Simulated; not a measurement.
**Nudged elastic band run: Si16AuO32**

Input file:

```yaml
crystal:
  lattice:
    - [-10.08, 0.0, 0.0]
    - [0.0, -8.74, 0.0]
    - [0.0, 0.0, 8.24]
  atoms:
    - { symbol: Si, position: [0.45472418, 0.33787459, 0.56060139] }
    - { symbol: Si, position: [0.49982293, 0.67269089, 0.44101721] }
    - { symbol: Si, position: [0.51544806, 0.34585785, 0.9364422] }
    - { symbol: Si, position: [0.51583263, 0.684227, 0.06166591] }
    - { symbol: O, position: [0.49298202, 0.72598394, 0.25198345] }
    - { symbol: O, position: [0.50691742, 0.37401065, 0.74239876] }
    - { symbol: O, position: [0.45373601, 0.49549397, 0.45638125] }
    - { symbol: O, position: [0.48115538, 0.50516895, 0.02888236] }
    - { symbol: O, position: [0.54751632, 0.21084774, 0.47147157] }
    - { symbol: O, position: [0.64756004, 0.69329446, 0.51803195] }
    - { symbol: O, position: [0.41243348, 0.2141987, -0.0055165] }
    - { symbol: O, position: [0.419891, 0.79463045, 0.9546897] }
    - { symbol: Si, position: [0.25335722, 0.85089207, 0.56971057] }
    - { symbol: Si, position: [0.21309316, 0.17916197, 0.43618893] }
    - { symbol: Si, position: [0.26722456, 0.85236069, 0.94049312] }
    - { symbol: Si, position: [0.26645978, 0.179687, 0.06881516] }
    - { symbol: O, position: [0.26034903, 0.23334703, 0.25697225] }
    - { symbol: O, position: [0.23937007, 0.90968793, 0.75602467] }
    - { symbol: O, position: [0.22884769, -0.00499531, 0.44972101] }
    - { symbol: O, position: [0.23829203, -0.00330458, 0.05978989] }
    - { symbol: O, position: [0.40128481, 0.78288877, 0.54385495] }
    - { symbol: O, position: [0.30427021, 0.26921212, 0.56935167] }
    - { symbol: O, position: [0.17150715, 0.71037826, -0.01155248] }
    - { symbol: O, position: [0.15848015, 0.27663799, 0.96530226] }
    - { symbol: Si, position: [0.94997811, 0.31965518, 0.56476783] }
    - { symbol: Si, position: [1.01402923, 0.65533091, 0.44219029] }
    - { symbol: Si, position: [0.00401898, 0.32076422, 0.93923379] }
    - { symbol: Si, position: [0.03055676, 0.65594767, 0.06378574] }
    - { symbol: O, position: [0.05424544, 0.61922029, 0.2551154] }
    - { symbol: O, position: [-0.03894225, 0.27805116, 0.75555674] }
    - { symbol: O, position: [0.96957381, 0.50190338, 0.53895574] }
    - { symbol: O, position: [-0.01673752, 0.50300267, -0.03198502] }
    - { symbol: O, position: [0.05811965, 0.22252916, 0.46190925] }
    - { symbol: O, position: [0.14470433, 0.7183648, 0.53526191] }
    - { symbol: O, position: [0.91204187, 0.22139322, 0.06390836] }
    - { symbol: O, position: [0.9205905, 0.79049414, 1.0392225] }
    - { symbol: Si, position: [0.76580183, 0.81368728, 0.56100179] }
    - { symbol: Si, position: [0.69602212, 0.14701485, 0.43815892] }
    - { symbol: Si, position: [0.78606091, 0.82642084, 0.93701705] }
    - { symbol: Si, position: [0.75923127, 0.1595635, 0.06296291] }
    - { symbol: O, position: [0.71399571, 0.11383634, 0.24563731] }
    - { symbol: O, position: [0.81182854, 0.78723993, 0.7473717] }
    - { symbol: O, position: [0.71369351, -0.01302482, 0.53507796] }
    - { symbol: O, position: [0.7481883, 0.00576281, -0.04693599] }
    - { symbol: O, position: [0.89504102, 0.78212089, 0.4467087] }
    - { symbol: O, position: [0.80239087, 0.27119153, 0.50555399] }
    - { symbol: O, position: [0.66689466, 0.7190844, 0.00484399] }
    - { symbol: O, position: [0.66501223, 0.2885879, 0.97886683] }
    - { symbol: Au, position: [0.7527723, 0.49384923, 0.25009892], spin: 0.38 }
magnetization:
  spin_polarized: true
basis:
  ecutwfc: 420.0
kpoints:
  mp_grid: { grid: [1, 1, 2] }
hamiltonian:
  xc: pbe
  pseudopotentials: { kind: paw, paw: { folder: soft_1 } }
scf:
  occupations: { method: fermi_dirac, width: 0.02 }
  lower_state_search: "off"
neb:
  images: 5
  f_tol: 0.05
  initial_path: idpp
  max_iterations: 34
  spring: { min: 2.0, max: 10.0 }
  final_atoms:
    - { symbol: Si, position: [0.49946843, 0.32802313, 0.55893762] }
    - { symbol: Si, position: [0.45423476, 0.6628516, 0.43935995] }
    - { symbol: Si, position: [0.51629023, 0.31517968, 0.93804817] }
    - { symbol: Si, position: [0.51533111, 0.65393697, 0.06331153] }
    - { symbol: O, position: [0.50634143, 0.62679571, 0.2575434] }
    - { symbol: O, position: [0.49226356, 0.27413737, 0.74773991] }
    - { symbol: O, position: [0.45385003, 0.50542003, 0.54401292] }
    - { symbol: O, position: [0.48132266, 0.49397246, -0.02796484] }
    - { symbol: O, position: [0.64729335, 0.30721792, 0.48220966] }
    - { symbol: O, position: [0.54679617, 0.79022174, 0.52834937] }
    - { symbol: O, position: [0.42110227, 0.20420582, 0.04545219] }
    - { symbol: O, position: [0.41245414, 0.78516632, 1.003732] }
    - { symbol: Si, position: [0.21232759, 0.82149886, 0.56355844] }
    - { symbol: Si, position: [0.2534277, 0.14921148, 0.42986128] }
    - { symbol: Si, position: [0.26599984, 0.82013436, 0.93101164] }
    - { symbol: Si, position: [0.26818463, 0.14715733, 0.05943326] }
    - { symbol: O, position: [0.24004499, 0.08955736, 0.24377075] }
    - { symbol: O, position: [0.2578114, 0.7660404, 0.74308789] }
    - { symbol: O, position: [0.22982799, 0.0054562, 0.55061416] }
    - { symbol: O, position: [0.23873177, 0.00331176, -0.06037137] }
    - { symbol: O, position: [0.30360266, 0.7308392, 0.43096837] }
    - { symbol: O, position: [0.40094632, 0.21839129, 0.45552793] }
    - { symbol: O, position: [0.15836138, 0.72430041, 0.03630783] }
    - { symbol: O, position: [0.17288703, 0.28965419, 1.01168134] }
    - { symbol: Si, position: [1.01416543, 0.34466522, 0.55757311] }
    - { symbol: Si, position: [0.94931635, 0.68085989, 0.43480379] }
    - { symbol: Si, position: [0.0317362, 0.34336131, 0.93619513] }
    - { symbol: Si, position: [0.00390995, 0.67895063, 0.06045382] }
    - { symbol: O, position: [-0.04099548, 0.72101431, 0.24357363] }
    - { symbol: O, position: [0.05520111, 0.37918023, 0.74467478] }
    - { symbol: O, position: [0.97027127, 0.49904316, 0.46216914] }
    - { symbol: O, position: [-0.0156177, 0.496678, 0.03116635] }
    - { symbol: O, position: [0.14410448, 0.28121524, 0.46330398] }
    - { symbol: O, position: [0.05720882, 0.77994982, 0.53585742] }
    - { symbol: O, position: [0.92185902, 0.2089092, -0.03815198] }
    - { symbol: O, position: [0.91205844, 0.77783239, 0.93513796] }
    - { symbol: Si, position: [0.69554328, 0.85335927, 0.56177607] }
    - { symbol: Si, position: [0.76539443, 0.18678943, 0.43892537] }
    - { symbol: Si, position: [0.75930564, 0.8400506, 0.93678661] }
    - { symbol: Si, position: [0.78652149, 0.17330964, 0.06259513] }
    - { symbol: O, position: [0.8106489, 0.21338702, 0.25233046] }
    - { symbol: O, position: [0.71353104, 0.88603802, 0.75437927] }
    - { symbol: O, position: [0.71367438, 0.013385, 0.46503743] }
    - { symbol: O, position: [0.74894081, -0.00611804, 0.04677824] }
    - { symbol: O, position: [0.80162152, 0.72867524, 0.49454013] }
    - { symbol: O, position: [0.89475892, 0.21850331, 0.55282943] }
    - { symbol: O, position: [0.66497406, 0.71129734, 0.02126743] }
    - { symbol: O, position: [0.66794585, 0.28045087, 0.992705] }
    - { symbol: Au, position: [0.75290684, 0.50629224, 0.74970154] }
  order_check: true
```

Command:

```bash
$ dft run input.yaml --threads 4 --pin off --max-ram 10240MiB --backend cpu --events-out ev --progress --plain --runs-dir out
```

Output, in part (warnings, iteration lines):

```
NEB end point (image 0): max|allowed force component| = 1.489e-2 eV/Å (the criterion of neb.relax_end_points is 1.000e-2)
NEB end point (image 6): max|allowed force component| = 1.805e-2 eV/Å (the criterion of neb.relax_end_points is 1.000e-2)
NEB iter   1: max|band force component| = 2.752e0 eV/Å  barrier→ = 4.5416 eV  barrier← = 4.5420 eV  Δτ_max = 0.2000 Å  (106 SCF iters)
NEB iter   2: max|band force component| = 9.692e-1 eV/Å  barrier→ = 3.8288 eV  barrier← = 3.8292 eV  Δτ_max = 0.1992 Å  (45 SCF iters)
NEB iter   3: max|band force component| = 1.528e0 eV/Å  barrier→ = 2.5040 eV  barrier← = 2.5044 eV  Δτ_max = 0.1000 Å  (48 SCF iters)
NEB iter   4: max|band force component| = 9.673e-1 eV/Å  barrier→ = 1.9173 eV  barrier← = 1.9177 eV  Δτ_max = 0.0994 Å  (45 SCF iters)
NEB iter   5: max|band force component| = 8.457e-1 eV/Å  barrier→ = 1.6357 eV  barrier← = 1.6361 eV  Δτ_max = 0.1002 Å  (45 SCF iters)
NEB iter   6: max|band force component| = 6.090e-1 eV/Å  barrier→ = 1.4711 eV  barrier← = 1.4715 eV  Δτ_max = 0.0894 Å  (41 SCF iters)
NEB iter   7: max|band force component| = 3.100e-1 eV/Å  barrier→ = 1.3436 eV  barrier← = 1.3440 eV  CI = image 3  Δτ_max = 0.0744 Å  (41 SCF iters)
NEB iter   8: max|band force component| = 3.083e-1 eV/Å  barrier→ = 1.2934 eV  barrier← = 1.2938 eV  CI = image 3  Δτ_max = 0.0373 Å  (40 SCF iters)
[... lines left out ...]
```

The run converged. By the program's own check the climbing image is of a kind that is not told: the force calls were inconclusive, a negative curvature could not be distinguished from the path's own, the only one lies far off the path, or fixed occupations may fill a level only in part (lowest curvatures found: -0.63 and -0.08 eV/Å²). Limits of this set-up: coarse k mesh, a small cell, in which the defect meets its images, a typed lattice constant that wasn't relaxed here.

Final band:

```tsv
image	path coordinate (Å)	energy (eV)
0	0.00	0.00
1	2.78	0.21
2	4.02	0.83
3	4.97	1.18
4	5.92	0.83
5	7.18	0.20
6	10.02	0.00
```

The run took 36 min on 4 threads of AMD EPYC 7B13 (Zen 3), with other jobs on the host, peak memory 7.2 GiB.
